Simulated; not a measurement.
Crystal: LiLaO3.

```
CELL_PARAMETERS angstrom
3.82263 0.00000 0.00000
0.00000 3.82263 0.00000
0.00000 0.00000 3.82263
ATOMIC_POSITIONS crystal
La 0.00000 0.00000 0.00000
O 0.00000 0.50000 0.50000
O 0.50000 0.00000 0.50000
O 0.50000 0.50000 0.00000
Li 0.50000 0.50000 0.50000
```

The cell comes from a database or a generator and needn't be the stable form of this composition.

```yaml
Program: an electronic-structure code
Task: relaxation of cell and atoms
Functional: r2SCAN
Potentials_or_basis: built-in PAW
Cutoff: "500 eV (not typed: the program's choice for these potentials)"
k_mesh: 7 × 7 × 7
Occupations: fermi-dirac, width 0.05 eV
Spin: no spin polarisation
```

At the start: volume 11.17 Å³/atom.

Question: Where does the relaxation end?

Answer: It ends after 4 steps and the volume is 10.75 Å³/atom (-3.8 %); space group Pm-3m (No. 221, to 0.05 Å).

The path:
| step | energy change (eV) | largest force (eV/Å) | volume (Å³) |
| --- | --- | --- | --- |
| 1 | 0.0000 | 0.0000 | 55.86 |
| 2 | -0.0343 | 0.0000 | 53.65 |
| 3 | -0.0343 | 0.0000 | 53.76 |
| 4 | -0.0333 | 0.0000 | 53.76 |

Final structure:
```
La O Li
1.0
     3.77404    0.00000    0.00000
     0.00000    3.77404    0.00000
     0.00000    0.00000    3.77404
La O Li
1 3 1
Direct
  0.00000 0.00000 0.00000
  0.00000 0.50000 0.50000
  0.50000 0.00000 0.50000
  0.50000 0.50000 0.00000
  0.50000 0.50000 0.50000
```

Caveat: the magnetic or orbital state may not be the lowest; the plane-wave basis is chosen anew once the cell has moved, so the energies of steps on either side of that aren't comparable; the PAW data sets come from PBE, with cores solved anew for the run's functional, which leaves a small shift of forces and pressure.

Timing: the r2SCAN cell relaxation behind this (5 atoms in its input) took 8.7 s of wall time on 2 threads of Arm Neoverse V2, with a peak memory of 0.47 GiB. Launch command: `dft run input.yaml --threads 2 --pin off --max-ram 5632MiB --backend cpu --events-out ev --progress --plain --runs-dir out`. The host was shared, so the time is rough. The program was a development build.
